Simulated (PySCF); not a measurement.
# Th⁸⁰⁺, Th⁸¹⁺, Th⁸²⁺: ionisation energies in even-tempered 17s10p5d5f4g, part 2 of 3

Aim: the ionisation energy of thorium from differences of total energies, at each level of theory, and how far each lands from the tabulated value where there is one.

PySCF 2.14.0; even-tempered 17s10p5d5f4g, no relativity, point nucleus. The scripts are equivalent inputs of a driver's runs. Earlier steps stand in the parts before.

## (3) Th⁸¹⁺, method by method

**UHF**

File input.py:

```python
from pyscf import gto, scf, dft, mp, cc
mol = gto.M(atom="Th 0 0 0", charge=81, spin=1, symmetry="D2h",
            basis=gto.etbs([(0, 17, 66, 2.2), (1, 10, 86, 2.2), (2, 5, 330, 2.4), (3, 5, 500, 2.4), (4, 4, 750, 2.4)]))
mf = scf.UHF(mol)
mf.irrep_nelec = {'Ag': (2, 2), 'B1u': (1, 1), 'B2u': (1, 1), 'B3u': (1, 0)}
mf.kernel()
```

The program printed:

```text
damping factor = 0
level_shift factor = 0
DIIS = <class 'pyscf.scf.diis.CDIIS'>
diis_start_cycle = 1
diis_space = 10
diis_damp = 0
SCF conv_tol = 1e-09
SCF conv_tol_grad = None
number electrons alpha = 5  beta = 4
cycle= 1 E= -14556.5981666042  delta_E= -0.00583  |g|= 0.0421  |ddm|= 0.00253
cycle= 2 E= -14556.5981684065  delta_E= -1.8e-06  |g|= 0.0008  |ddm|= 5.48e-05
cycle= 3 E= -14556.5981684072  delta_E= -7.17e-10  |g|= 1.52e-06  |ddm|= 1.15e-06
converged SCF energy = -14556.5981684072  <S^2> = 0.75001259  2S+1 = 2.0000126
```

CPU time 14 s on a shared host, the integrals not counted.

The occupied shells:

| shell | electrons | mean orbital energy (eV) | spread (eV) | rms radius (bohr) |
| --- | --- | --- | --- | --- |
| 1s α | 1 | -104991.6 | 0 | 0.0194 |
| 1s β | 1 | -104953.3 | 0 | 0.0194 |
| 2s α | 1 | -24514.9 | 0 | 0.0745 |
| 2s β | 1 | -24444.4 | 0 | 0.0745 |
| 2p α | 3 | -24084.4 | 49.688 | 0.0637 |
| 2p β | 2 | -24043.3 | 0 | 0.0637 |

⟨S²⟩ = 0.750, ⟨L²⟩ = 2.00.

Spin-orbit constants on these orbitals (cm⁻¹; bare nucleus, screened nucleus, mean field): 2p 11040000, 10800000, 10700000. To first order in LS coupling the lowest level has J = 3/2 and lies 663 eV below the centre of the term.

A non-relativistic calculation at this Z misses sizeable relativistic shifts. Spin-orbit coupling, absent here, splits the open shell strongly.

**LDA**

input.py, as changed from the run before:

```diff
@@ -3,3 +3,3 @@
             basis=gto.etbs([(0, 17, 66, 2.2), (1, 10, 86, 2.2), (2, 5, 330, 2.4), (3, 5, 500, 2.4), (4, 4, 750, 2.4)]))
-mf = scf.UHF(mol)
+mf = dft.UKS(mol, xc="LDA,VWN")
 mf.irrep_nelec = {'Ag': (2, 2), 'B1u': (1, 1), 'B2u': (1, 1), 'B3u': (1, 0)}
```

The program printed:

```text
damping factor = 0
level_shift factor = 0
DIIS = <class 'pyscf.scf.diis.CDIIS'>
diis_start_cycle = 1
diis_space = 10
diis_damp = 0
SCF conv_tol = 1e-09
SCF conv_tol_grad = None
number electrons alpha = 5  beta = 4
XC functionals = LDA,VWN
    P. A. M. Dirac.,  Math. Proc. Cambridge Philos. Soc. 26, 376 (1930)
    F. Bloch.,  Z. Phys. 57, 545 (1929)
    S. H. Vosko, L. Wilk, and M. Nusair.,  Can. J. Phys. 58, 1200 (1980)
cycle= 1 E= -14546.1581050693  delta_E= -0.0112  |g|= 0.0415  |ddm|= 0.00677
cycle= 2 E= -14546.1581062652  delta_E= -1.2e-06  |g|= 0.00118  |ddm|= 6.27e-05
cycle= 3 E= -14546.1581062666  delta_E= -1.38e-09  |g|= 1.21e-05  |ddm|= 2.04e-06
cycle= 4 E= -14546.1581062665  delta_E= 1.27e-11  |g|= 2.37e-08  |ddm|= 2.17e-08
converged SCF energy = -14546.1581062665  <S^2> = 0.750003  2S+1 = 2.000003
```

CPU time 0.76 s on a shared host, the integrals not counted.

**PBE**

File input.py:

```python
from pyscf import gto, scf, dft, mp, cc
mol = gto.M(atom="Th 0 0 0", charge=81, spin=1, symmetry="D2h",
            basis=gto.etbs([(0, 17, 66, 2.2), (1, 10, 86, 2.2), (2, 5, 330, 2.4), (3, 5, 500, 2.4), (4, 4, 750, 2.4)]))
mf = dft.UKS(mol, xc="PBE")
mf.irrep_nelec = {'Ag': (2, 2), 'B1u': (1, 1), 'B2u': (1, 1), 'B3u': (1, 0)}
mf.kernel()
```

The program printed:

```text
damping factor = 0
level_shift factor = 0
DIIS = <class 'pyscf.scf.diis.CDIIS'>
diis_start_cycle = 1
diis_space = 10
diis_damp = 0
SCF conv_tol = 1e-09
SCF conv_tol_grad = None
number electrons alpha = 5  beta = 4
XC functionals = PBE
    J. P. Perdew, K. Burke, and M. Ernzerhof.,  Phys. Rev. Lett. 77, 3865 (1996)
    J. P. Perdew, K. Burke, and M. Ernzerhof.,  Phys. Rev. Lett. 78, 1396 (1997)
    J. P. Perdew, K. Burke, and M. Ernzerhof.,  Phys. Rev. Lett. 77, 3865 (1996)
    J. P. Perdew, K. Burke, and M. Ernzerhof.,  Phys. Rev. Lett. 78, 1396 (1997)
cycle= 1 E= -14555.6768488149  delta_E= -0.00789  |g|= 0.0158  |ddm|= 0.00661
cycle= 2 E= -14555.6768490056  delta_E= -1.91e-07  |g|= 0.000259  |ddm|= 2.37e-05
cycle= 3 E= -14555.6768490056  delta_E= -6.18e-11  |g|= 8.04e-06  |ddm|= 5.18e-07
converged SCF energy = -14555.6768490056  <S^2> = 0.75000452  2S+1 = 2.0000045
```

It used 0.72 s of CPU time after the integrals (shared host).

**PBE0**

File input.py:

```python
from pyscf import gto, scf, dft, mp, cc
mol = gto.M(atom="Th 0 0 0", charge=81, spin=1, symmetry="D2h",
            basis=gto.etbs([(0, 17, 66, 2.2), (1, 10, 86, 2.2), (2, 5, 330, 2.4), (3, 5, 500, 2.4), (4, 4, 750, 2.4)]))
mf = dft.UKS(mol, xc="PBE0")
mf.irrep_nelec = {'Ag': (2, 2), 'B1u': (1, 1), 'B2u': (1, 1), 'B3u': (1, 0)}
mf.kernel()
```

The program printed:

```text
damping factor = 0
level_shift factor = 0
DIIS = <class 'pyscf.scf.diis.CDIIS'>
diis_start_cycle = 1
diis_space = 10
diis_damp = 0
SCF conv_tol = 1e-09
SCF conv_tol_grad = None
number electrons alpha = 5  beta = 4
XC functionals = PBE0
    C. Adamo and V. Barone.,  J. Chem. Phys. 110, 6158 (1999)
    M. Ernzerhof and G. E. Scuseria.,  J. Chem. Phys. 110, 5029 (1999)
cycle= 1 E= -14556.0002561822  delta_E= -0.00624  |g|= 0.0182  |ddm|= 0.00508
cycle= 2 E= -14556.0002564494  delta_E= -2.67e-07  |g|= 0.0002  |ddm|= 2.34e-05
cycle= 3 E= -14556.0002564495  delta_E= -3.27e-11  |g|= 4.7e-06  |ddm|= 3.31e-07
converged SCF energy = -14556.0002564495  <S^2> = 0.7500061  2S+1 = 2.0000061
```

It used 2.7 s of CPU time after the integrals (shared host).

**r2SCAN**

File input.py:

```python
from pyscf import gto, scf, dft, mp, cc
mol = gto.M(atom="Th 0 0 0", charge=81, spin=1, symmetry="D2h",
            basis=gto.etbs([(0, 17, 66, 2.2), (1, 10, 86, 2.2), (2, 5, 330, 2.4), (3, 5, 500, 2.4), (4, 4, 750, 2.4)]))
mf = dft.UKS(mol, xc="R2SCAN")
mf.irrep_nelec = {'Ag': (2, 2), 'B1u': (1, 1), 'B2u': (1, 1), 'B3u': (1, 0)}
mf.kernel()
```

The program printed:

```text
damping factor = 0
level_shift factor = 0
DIIS = <class 'pyscf.scf.diis.CDIIS'>
diis_start_cycle = 1
diis_space = 10
diis_damp = 0
SCF conv_tol = 1e-09
SCF conv_tol_grad = None
number electrons alpha = 5  beta = 4
XC functionals = R2SCAN
    J. W. Furness, A. D. Kaplan, J. Ning, J. P. Perdew, and J. Sun.,  J. Phys. Chem. Lett. 11, 8208-8215 (2020)
    J. W. Furness, A. D. Kaplan, J. Ning, J. P. Perdew, and J. Sun.,  J. Phys. Chem. Lett. 11, 9248-9248 (2020)
    J. W. Furness, A. D. Kaplan, J. Ning, J. P. Perdew, and J. Sun.,  J. Phys. Chem. Lett. 11, 8208-8215 (2020)
    J. W. Furness, A. D. Kaplan, J. Ning, J. P. Perdew, and J. Sun.,  J. Phys. Chem. Lett. 11, 9248-9248 (2020)
cycle= 1 E= -14556.9397323585  delta_E= -0.00716  |g|= 0.0208  |ddm|= 0.00421
cycle= 2 E= -14556.9397326301  delta_E= -2.72e-07  |g|= 0.000173  |ddm|= 2.11e-05
cycle= 3 E= -14556.9397326302  delta_E= -2e-11  |g|= 1.71e-06  |ddm|= 1.91e-07
converged SCF energy = -14556.9397326302  <S^2> = 0.75000822  2S+1 = 2.0000082
```

CPU time 1.9 s on a shared host, the integrals not counted.

**TPSS**

File input.py:

```python
from pyscf import gto, scf, dft, mp, cc
mol = gto.M(atom="Th 0 0 0", charge=81, spin=1, symmetry="D2h",
            basis=gto.etbs([(0, 17, 66, 2.2), (1, 10, 86, 2.2), (2, 5, 330, 2.4), (3, 5, 500, 2.4), (4, 4, 750, 2.4)]))
mf = dft.UKS(mol, xc="TPSS")
mf.irrep_nelec = {'Ag': (2, 2), 'B1u': (1, 1), 'B2u': (1, 1), 'B3u': (1, 0)}
mf.kernel()
```

The program printed:

```text
damping factor = 0
level_shift factor = 0
DIIS = <class 'pyscf.scf.diis.CDIIS'>
diis_start_cycle = 1
diis_space = 10
diis_damp = 0
SCF conv_tol = 1e-09
SCF conv_tol_grad = None
number electrons alpha = 5  beta = 4
XC functionals = TPSS
    J. Tao, J. P. Perdew, V. N. Staroverov, and G. E. Scuseria.,  Phys. Rev. Lett. 91, 146401 (2003)
    J. P. Perdew, J. Tao, V. N. Staroverov, and G. E. Scuseria.,  J. Chem. Phys. 120, 6898 (2004)
    J. Tao, J. P. Perdew, V. N. Staroverov, and G. E. Scuseria.,  Phys. Rev. Lett. 91, 146401 (2003)
    J. P. Perdew, J. Tao, V. N. Staroverov, and G. E. Scuseria.,  J. Chem. Phys. 120, 6898 (2004)
cycle= 1 E= -14556.952416472  delta_E= -0.0059  |g|= 0.0172  |ddm|= 0.00505
cycle= 2 E= -14556.9524166751  delta_E= -2.03e-07  |g|= 0.000245  |ddm|= 2.23e-05
cycle= 3 E= -14556.9524166752  delta_E= -6.73e-11  |g|= 8e-06  |ddm|= 4.4e-07
converged SCF energy = -14556.9524166752  <S^2> = 0.75000531  2S+1 = 2.0000053
```

It used 1.9 s of CPU time after the integrals (shared host).

**BP86**

File input.py:

```python
from pyscf import gto, scf, dft, mp, cc
mol = gto.M(atom="Th 0 0 0", charge=81, spin=1, symmetry="D2h",
            basis=gto.etbs([(0, 17, 66, 2.2), (1, 10, 86, 2.2), (2, 5, 330, 2.4), (3, 5, 500, 2.4), (4, 4, 750, 2.4)]))
mf = dft.UKS(mol, xc="B88,P86")
mf.irrep_nelec = {'Ag': (2, 2), 'B1u': (1, 1), 'B2u': (1, 1), 'B3u': (1, 0)}
mf.kernel()
```

The program printed:

```text
damping factor = 0
level_shift factor = 0
DIIS = <class 'pyscf.scf.diis.CDIIS'>
diis_start_cycle = 1
diis_space = 10
diis_damp = 0
SCF conv_tol = 1e-09
SCF conv_tol_grad = None
number electrons alpha = 5  beta = 4
XC functionals = B88,P86
    A. D. Becke.,  Phys. Rev. A 38, 3098 (1988)
    J. P. Perdew.,  Phys. Rev. B 33, 8822 (1986)
cycle= 1 E= -14557.1803237542  delta_E= -0.00753  |g|= 0.0146  |ddm|= 0.00544
cycle= 2 E= -14557.1803238843  delta_E= -1.3e-07  |g|= 9.02e-05  |ddm|= 1.54e-05
cycle= 3 E= -14557.1803238843  delta_E=    0  |g|= 8.56e-07  |ddm|= 8.32e-08
converged SCF energy = -14557.1803238843  <S^2> = 0.75000439  2S+1 = 2.0000044
```

It used 0.71 s of CPU time after the integrals (shared host).

**MP2 (all electrons)**

File input.py:

```python
from pyscf import gto, scf, dft, mp, cc
mol = gto.M(atom="Th 0 0 0", charge=81, spin=1, symmetry="D2h",
            basis=gto.etbs([(0, 17, 66, 2.2), (1, 10, 86, 2.2), (2, 5, 330, 2.4), (3, 5, 500, 2.4), (4, 4, 750, 2.4)]))
mf = scf.UHF(mol)
mf.irrep_nelec = {'Ag': (2, 2), 'B1u': (1, 1), 'B2u': (1, 1), 'B3u': (1, 0)}
mf.kernel()
mp.UMP2(mf, frozen=[[132, 133, 134, 135, 136, 137, 138, 139, 140, 141, 142], [132, 133, 134, 135, 136, 137, 138, 139, 140, 141, 142]]).kernel()
```

No log was kept for this step.

It used 3.5 s of CPU time after the integrals (shared host).

With 9 electrons correlated, the MP2 correlation energy is -0.33443 hartree (-0.07445 same spin, -0.25998 opposite spin); the SCS form gives -0.33679. Largest pairs of shells: 2p-2p -0.1514, 2s-2p -0.0849, 1s-2p -0.0402, 1s-1s -0.0358, 2s-2s -0.0128.

Radial density 4πr²ρ of Th⁸¹⁺ at UHF:

| r (bohr) | density | spin density |
| --- | --- | --- |
| 0.000287 | 0.505 | 0.000 |
| 0.000483 | 1.38 | 0.000 |
| 0.000813 | 3.68 | 0.000 |
| 0.00137 | 9.42 | 0.001 |
| 0.00230 | 22.5 | 0.005 |
| 0.00387 | 48.1 | 0.034 |
| 0.00651 | 84.9 | 0.214 |
| 0.0109 | 110 | 1.158 |
| 0.0184 | 97.1 | 4.788 |
| 0.0310 | 90.8 | 12.745 |
| 0.0521 | 114 | 16.285 |
| 0.0876 | 50.0 | 6.096 |
| 0.147 | 2.67 | 0.291 |
| 0.248 | 0.00527 | 0.000 |

(Part 2 of 3 ends here.)
